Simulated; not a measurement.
# AlH6OPSi: single points with varied inputs, part 2 of 2

Gaussian basis; the settings change from run to run.

**7. B2GP-PLYP/aug-cc-pVDZ**

This run has coordinates scaled by 0.96.

in.yaml reads:

```yaml
crystal:
  periodic: [false, false, false]
  atoms:
    - {symbol: O, position_ang: [-1.990795, 0.887730, -1.061963]}
    - {symbol: Al, position_ang: [-0.644395, 1.219011, -0.204028]}
    - {symbol: Si, position_ang: [1.123530, -0.288232, -0.471152]}
    - {symbol: P, position_ang: [1.007447, -1.864043, 1.038240]}
    - {symbol: H, position_ang: [-2.769324, 1.368219, -0.986744]}
    - {symbol: H, position_ang: [-0.655433, 2.382517, 0.784365]}
    - {symbol: H, position_ang: [1.140428, -0.955442, -1.736040]}
    - {symbol: H, position_ang: [2.408367, 0.316979, -0.287263]}
    - {symbol: H, position_ang: [-0.322193, -2.106787, 0.848712]}
    - {symbol: H, position_ang: [0.782241, -1.009103, 2.078754]}
basis:
  gaussian: {orbitals: aug-cc-pVDZ}
hamiltonian: {xc: {name: B2GP-PLYP}}
output: {forces: true}
```

The run is started by

```
dft run in.yaml --threads 2 --pin off --events-out ev --progress --plain --max-ram 4352MiB
```

The program printed (excerpt; [...] marks lines left out):

```text
Functional definition: B2GP-PLYP
  name "B2GP-PLYP"
  cite "Karton, Tarnopolsky, Lamère, Schatz & Martin, J. Phys. Chem. A 112, 12868 (2008) doi:10.1021/jp801805p"
  cite "Becke, Phys. Rev. A 38, 3098 (1988) doi:10.1103/PhysRevA.38.3098"
  cite "Lee, Yang & Parr, Phys. Rev. B 37, 785 (1988) doi:10.1103/PhysRevB.37.785"
[...]
1550 factors; integrals over basis functions are off by at most 9.9e-4 eV
[...]
mean field -25887.32506044 eV, -951.3416489121 hartree, gradient 3.4e-6 eV, S^2 0.000000; 0 other end points of the search recorded, 0 dependent functions left out
16 core orbitals not correlated: weight in the atoms' cores, before any rotation towards them, 1.000 or more for the frozen orbitals, at most 0.000 for the correlated occupied ones
reference -25887.32523458 eV, -951.3416553117 hartree; 12, 12 occupied and 130, 130 virtual orbitals, 1550 factors
[...]
Atom 0 at    -1.990795     0.887730    -1.061963 Å, force    -0.661910    -1.766849    -1.784285 eV/Å
Atom 1 at    -0.644395     1.219011    -0.204028 Å, force     1.957168     0.639681     1.205654 eV/Å
Atom 2 at     1.123530    -0.288232    -0.471152 Å, force    -0.077315     0.485610    -0.366163 eV/Å
Atom 3 at     1.007447    -1.864043     1.038240 Å, force     1.545776    -1.766555     0.188234 eV/Å
Atom 4 at    -2.769324     1.368219    -0.986744 Å, force    -2.225907     1.184147     0.055753 eV/Å
Atom 5 at    -0.655433     2.382517     0.784365 Å, force    -0.014431     0.744675     0.635642 eV/Å
Atom 6 at     1.140428    -0.955442    -1.736040 Å, force     0.007537    -0.594443    -1.165785 eV/Å
Atom 7 at     2.408367     0.316979    -0.287263 Å, force     1.174263     0.555745     0.160179 eV/Å
Atom 8 at    -0.322193    -2.106787     0.848712 Å, force    -1.517258    -0.399239    -0.203639 eV/Å
Atom 9 at     0.782241    -1.009103     2.078754 Å, force    -0.187924     0.917228     1.274411 eV/Å
Dipole moment:    -0.246915     0.306000     0.036441 e Å
```

Run time: 18 s. Hardware: 2 threads of Arm Neoverse V1, shared host; peak memory 0.58 GiB.

Largest force 2.597 eV/Å, dipole 1.90 D.

**8. B97/cc-pVDZ**

in.yaml reads:

```yaml
crystal:
  periodic: [false, false, false]
  atoms:
    - {symbol: O, position_ang: [-2.073745, 0.924719, -1.106212]}
    - {symbol: Al, position_ang: [-0.671245, 1.269803, -0.212529]}
    - {symbol: Si, position_ang: [1.170344, -0.300242, -0.490783]}
    - {symbol: P, position_ang: [1.049424, -1.941711, 1.081500]}
    - {symbol: H, position_ang: [-2.884713, 1.425228, -1.027859]}
    - {symbol: H, position_ang: [-0.682742, 2.481789, 0.817047]}
    - {symbol: H, position_ang: [1.187945, -0.995252, -1.808375]}
    - {symbol: H, position_ang: [2.508715, 0.330186, -0.299232]}
    - {symbol: H, position_ang: [-0.335618, -2.194570, 0.884075]}
    - {symbol: H, position_ang: [0.814834, -1.051149, 2.165369]}
basis:
  gaussian: {orbitals: cc-pVDZ}
hamiltonian: {xc: {name: B97}}
output: {forces: true}
```

Launched as before.

The program printed (excerpt; [...] marks lines left out):

```text
Functional definition: B97
  name "B97"
  cite "Becke, J. Chem. Phys. 107, 8554 (1997) doi:10.1063/1.475007"
[...]
      + integral(e_c_pw_opposite_spin*poly(b97_u_opposite, cos0, cos1, cos2))
942 factors; integrals over basis functions are off by at most 1.3e-3 eV
[...]
mean field -25905.37561195 eV, -952.0049944447 hartree, gradient 4.9e-5 eV, S^2 0.000000; 0 other end points of the search recorded, 0 dependent functions left out
[...]
reference -25905.37564179 eV, -952.0049955416 hartree; 28, 28 occupied and 70, 70 virtual orbitals, 942 factors
Total energy: -25905.37564179 eV, -952.0049955416 hartree
Atom 0 at    -2.073745     0.924719    -1.106212 Å, force    -0.596409    -0.425855    -0.623283 eV/Å
Atom 1 at    -0.671245     1.269803    -0.212529 Å, force     0.835803     0.235160     0.507954 eV/Å
Atom 2 at     1.170344    -0.300242    -0.490783 Å, force    -0.055228     0.241964    -0.172734 eV/Å
Atom 3 at     1.049424    -1.941711     1.081500 Å, force     0.281383    -0.420302     0.124665 eV/Å
Atom 4 at    -2.884713     1.425228    -1.027859 Å, force    -0.363220     0.200850     0.018819 eV/Å
Atom 5 at    -0.682742     2.481789     0.817047 Å, force     0.005518     0.105276     0.096169 eV/Å
Atom 6 at     1.187945    -0.995252    -1.808375 Å, force     0.006428    -0.098073    -0.183075 eV/Å
Atom 7 at     2.508715     0.330186    -0.299232 Å, force     0.189668     0.081673     0.026256 eV/Å
Atom 8 at    -0.335618    -2.194570     0.884075 Å, force    -0.270646    -0.080062    -0.031060 eV/Å
Atom 9 at     0.814834    -1.051149     2.165369 Å, force    -0.033299     0.159368     0.236288 eV/Å
Dipole moment:    -0.278514     0.321550     0.051374 e Å
```

Wall time 6 s (2 threads of Arm Neoverse V1, shared host).

Largest force 1.006 eV/Å, dipole 2.06 D.

**9. r2SCAN50/cc-pVTZ-DK**

Options: charge +1, multiplicity 2.

in.yaml: that of step 8 with these lines changed.

```diff
@@ -14,4 +14,6 @@
 basis:
-  gaussian: {orbitals: cc-pVDZ}
-hamiltonian: {xc: {name: B97}}
+  gaussian: {orbitals: cc-pVTZ-DK}
+total_charge: 1
+magnetization: {spin_polarized: true, initial_magnetization: 1}
+hamiltonian: {xc: {name: r2SCAN50}}
 output: {forces: true}
```

Launched as before.

The program printed (excerpt; [...] marks lines left out):

```text
Functional definition: r2SCAN50
  name "r2SCAN50"
  cite "Bursch, Neugebauer, Ehlert & Grimme, J. Chem. Phys. 156, 134105 (2022) doi:10.1063/5.0086040"
  cite "Furness, Kaplan, Ning, Perdew & Sun, J. Phys. Chem. Lett. 11, 8208 (2020) doi:10.1021/acs.jpclett.0c02405"
  cite "Furness, Kaplan, Ning, Perdew & Sun, J. Phys. Chem. Lett. 11, 9248 (2020) doi:10.1021/acs.jpclett.0c03077"
  parent r2scan
[...]
1474 factors; their error is unknown
[...]
mean field -25949.92721225 eV, -953.6422355577 hartree, gradient 2.1e-5 eV, S^2 0.791198; 2 other end points of the search recorded, 0 dependent functions left out
[...]
reference -25949.92722318 eV, -953.6422359594 hartree; 28, 27 occupied and 188, 189 virtual orbitals, 1474 factors
Total energy: -25949.92722318 eV, -953.6422359594 hartree
Relativity: scalar
Atom 0 at    -2.073745     0.924719    -1.106212 Å, force     0.826747     0.187555     0.596390 eV/Å
Atom 1 at    -0.671245     1.269803    -0.212529 Å, force    -2.420771     0.846849     0.078926 eV/Å
Atom 2 at     1.170344    -0.300242    -0.490783 Å, force     2.072976    -1.240720    -0.749827 eV/Å
Atom 3 at     1.049424    -1.941711     1.081500 Å, force    -1.516531     1.654546    -0.133912 eV/Å
Atom 4 at    -2.884713     1.425228    -1.027859 Å, force     0.403089    -0.275326    -0.145916 eV/Å
Atom 5 at    -0.682742     2.481789     0.817047 Å, force     0.459499    -0.339030    -0.180862 eV/Å
Atom 6 at     1.187945    -0.995252    -1.808375 Å, force    -0.206829     0.259425     0.209632 eV/Å
Atom 7 at     2.508715     0.330186    -0.299232 Å, force    -0.392276     0.067773     0.009068 eV/Å
Atom 8 at    -0.335618    -2.194570     0.884075 Å, force     0.387312    -0.576142     0.166351 eV/Å
Atom 9 at     0.814834    -1.051149     2.165369 Å, force     0.386784    -0.584929     0.150150 eV/Å
Dipole moment:     0.254813    -0.117211     0.425024 e Å
```

Run time: 26 s. Hardware: 2 threads of Arm Neoverse V1, shared host; peak memory 0.81 GiB.

Largest force 2.566 eV/Å, ⟨S²⟩ 0.791.

**10. revPBE/aug-pcseg-2**

Set apart from the defaults: high accuracy.

in.yaml: that of step 9 with these lines changed.

```diff
@@ -14,6 +14,5 @@
 basis:
-  gaussian: {orbitals: cc-pVTZ-DK}
-total_charge: 1
-magnetization: {spin_polarized: true, initial_magnetization: 1}
-hamiltonian: {xc: {name: r2SCAN50}}
+  gaussian: {orbitals: aug-pcseg-2}
+hamiltonian: {xc: {name: revPBE}}
+accuracy: high
 output: {forces: true}
```

Same command.

The program printed (excerpt; [...] marks lines left out):

```text
Functional definition: revPBE
  name "revPBE"
  cite "Zhang & Yang, Phys. Rev. Lett. 80, 890 (1998) doi:10.1103/PhysRevLett.80.890"
  cite "Perdew, Burke & Ernzerhof, Phys. Rev. Lett. 77, 3865 (1996) doi:10.1103/PhysRevLett.77.3865"
[...]
5220 factors; integrals over basis functions are off by at most 3.4e-9 eV
[...]
mean field -25906.23115090 eV, -952.0364349216 hartree, gradient 7.1e-8 eV, S^2 0.000000; 0 other end points of the search recorded, 0 dependent functions left out
[...]
reference -25906.23116337 eV, -952.0364353796 hartree; 28, 28 occupied and 306, 306 virtual orbitals, 5220 factors
Total energy: -25906.23116337 eV, -952.0364353796 hartree
Atom 0 at    -2.073745     0.924719    -1.106212 Å, force    -0.151234    -0.366655    -0.376771 eV/Å
Atom 1 at    -0.671245     1.269803    -0.212529 Å, force     0.402866     0.167464     0.245884 eV/Å
Atom 2 at     1.170344    -0.300242    -0.490783 Å, force    -0.035675     0.121872    -0.079100 eV/Å
Atom 3 at     1.049424    -1.941711     1.081500 Å, force     0.286407    -0.343079     0.050327 eV/Å
Atom 4 at    -2.884713     1.425228    -1.027859 Å, force    -0.410474     0.235037     0.025056 eV/Å
Atom 5 at    -0.682742     2.481789     0.817047 Å, force     0.005806     0.117182     0.109104 eV/Å
Atom 6 at     1.187945    -0.995252    -1.808375 Å, force     0.017111    -0.095223    -0.173779 eV/Å
Atom 7 at     2.508715     0.330186    -0.299232 Å, force     0.174793     0.073845     0.016921 eV/Å
Atom 8 at    -0.335618    -2.194570     0.884075 Å, force    -0.238050    -0.048118    -0.013826 eV/Å
Atom 9 at     0.814834    -1.051149     2.165369 Å, force    -0.051551     0.137675     0.196184 eV/Å
Dipole moment:    -0.216445     0.265164     0.052700 e Å
```

It took 65 s on 2 threads of Arm Neoverse V1, shared host; peak memory 3.4 GiB.

Largest force 0.547 eV/Å, dipole 1.66 D.

**11. All runs side by side**

```
                 level  charge  multiplicity               geometry  functions  energy (eV)   time
   B3LYP5/ANO-RCC-VTZP       0             1  relaxed, point charge        216   -25960.245  9.5 s
          B2PLYP/6-31G       1             2  relaxed, point charge         60   -25879.623    6 s
      B97M-V/def2-SVPD      -1             2                relaxed        143   -25894.155   31 s
B2GP-PLYP/ANO-RCC-VTZP       0             1                relaxed        216   -25948.785   46 s
           BLYP/STO-3G       0             1                 shaken         38   -25598.734  1.8 s
 B2GP-PLYP/aug-cc-pVDZ       0             1                 scaled        158   -25893.082   18 s
           B97/cc-pVDZ       0             1                relaxed         98   -25905.376    6 s
   r2SCAN50/cc-pVTZ-DK       1             2                relaxed        216   -25949.927   26 s
    revPBE/aug-pcseg-2       0             1                relaxed        334   -25906.231   65 s
```

**12. What came out**

The summary covers parts 1 to 2.

| quantity | value |
| --- | --- |
| runs | 9 |
| quickest | BLYP/STO-3G, 1.8 s |
| slowest | revPBE/aug-pcseg-2, 65 s |
| spread of total energies, same state and geometry | 43.4 eV |
| dipole, same state and geometry | 1.66 to 2.06 D |

What this shows: Run time spans a factor of 36, from BLYP/STO-3G to revPBE/aug-pcseg-2. The jobs differ in tasks and options as well as level. The totals spread over 43 eV; they can't be compared across methods or bases. Some of these runs are scalar-relativistic and others not, which shifts the totals of all-electron atoms past neon by eV; core potentials, where a basis has them, take the core out of the total altogether. At the PBE0-D4/def2-TZVP geometry and in the same state, runs without warnings or point charges leave forces up to 1.01 eV/Å (B97/cc-pVDZ), against 2.6 eV/Å where the atoms were moved. At that geometry and state the dipole changes by 24 % between the lowest and highest value.
